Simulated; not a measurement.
Input of a run:

File input.yaml:

```yaml
crystal:
  lattice:
    - [-2.254859, 2.254859, 6.859903]
    - [2.254859, -2.254859, 6.859903]
    - [2.254859, 2.254859, -6.859903]
  atoms:
    - { symbol: Cu, position: [0.0, 0.0, 0.0] }
    - { symbol: Cl, position: [0.0, 0.5, 0.5] }
    - { symbol: Cl, position: [0.5, 0.0, 0.5] }
hamiltonian:
  xc: pbesol
  pseudopotentials: { kind: paw }
kpoints:
  mp_grid: { grid: [8, 8, 8] }
scf:
  occupations: { method: fermi_dirac, width: 0.05 }
output:
  forces: true
  stress: true
  eigenvalues: true
```

Potentials or basis: built-in PAW.

Launch:

```console
$ dft run input.yaml --threads 2 --pin off --max-ram 5632MiB --backend cpu --events-out ev --progress --plain --runs-dir out
```

Predict the pressure.

-0.9 GPa.

Estimate the band gap on the k mesh.

none (metal or under the smearing width).

Stress tensor (GPa, compression positive):
```
-1.36  0.00  0.00
 0.00 -1.36  0.00
 0.00  0.00 -0.01
```

Caveat: an odd number of electrons without spin polarisation forces a metal; a magnetic or distorted state may lie lower; the run has no spin polarisation; semilocal functionals often make such compounds metallic where correlation or magnetic order opens a gap, which also shifts bond lengths; the PAW data sets come from PBE, with cores solved anew for the run's functional, which leaves a small shift of forces and pressure. With open d or f shells a metallic result of PBEsol can be an artefact of self-interaction; +U or a hybrid may open a gap.
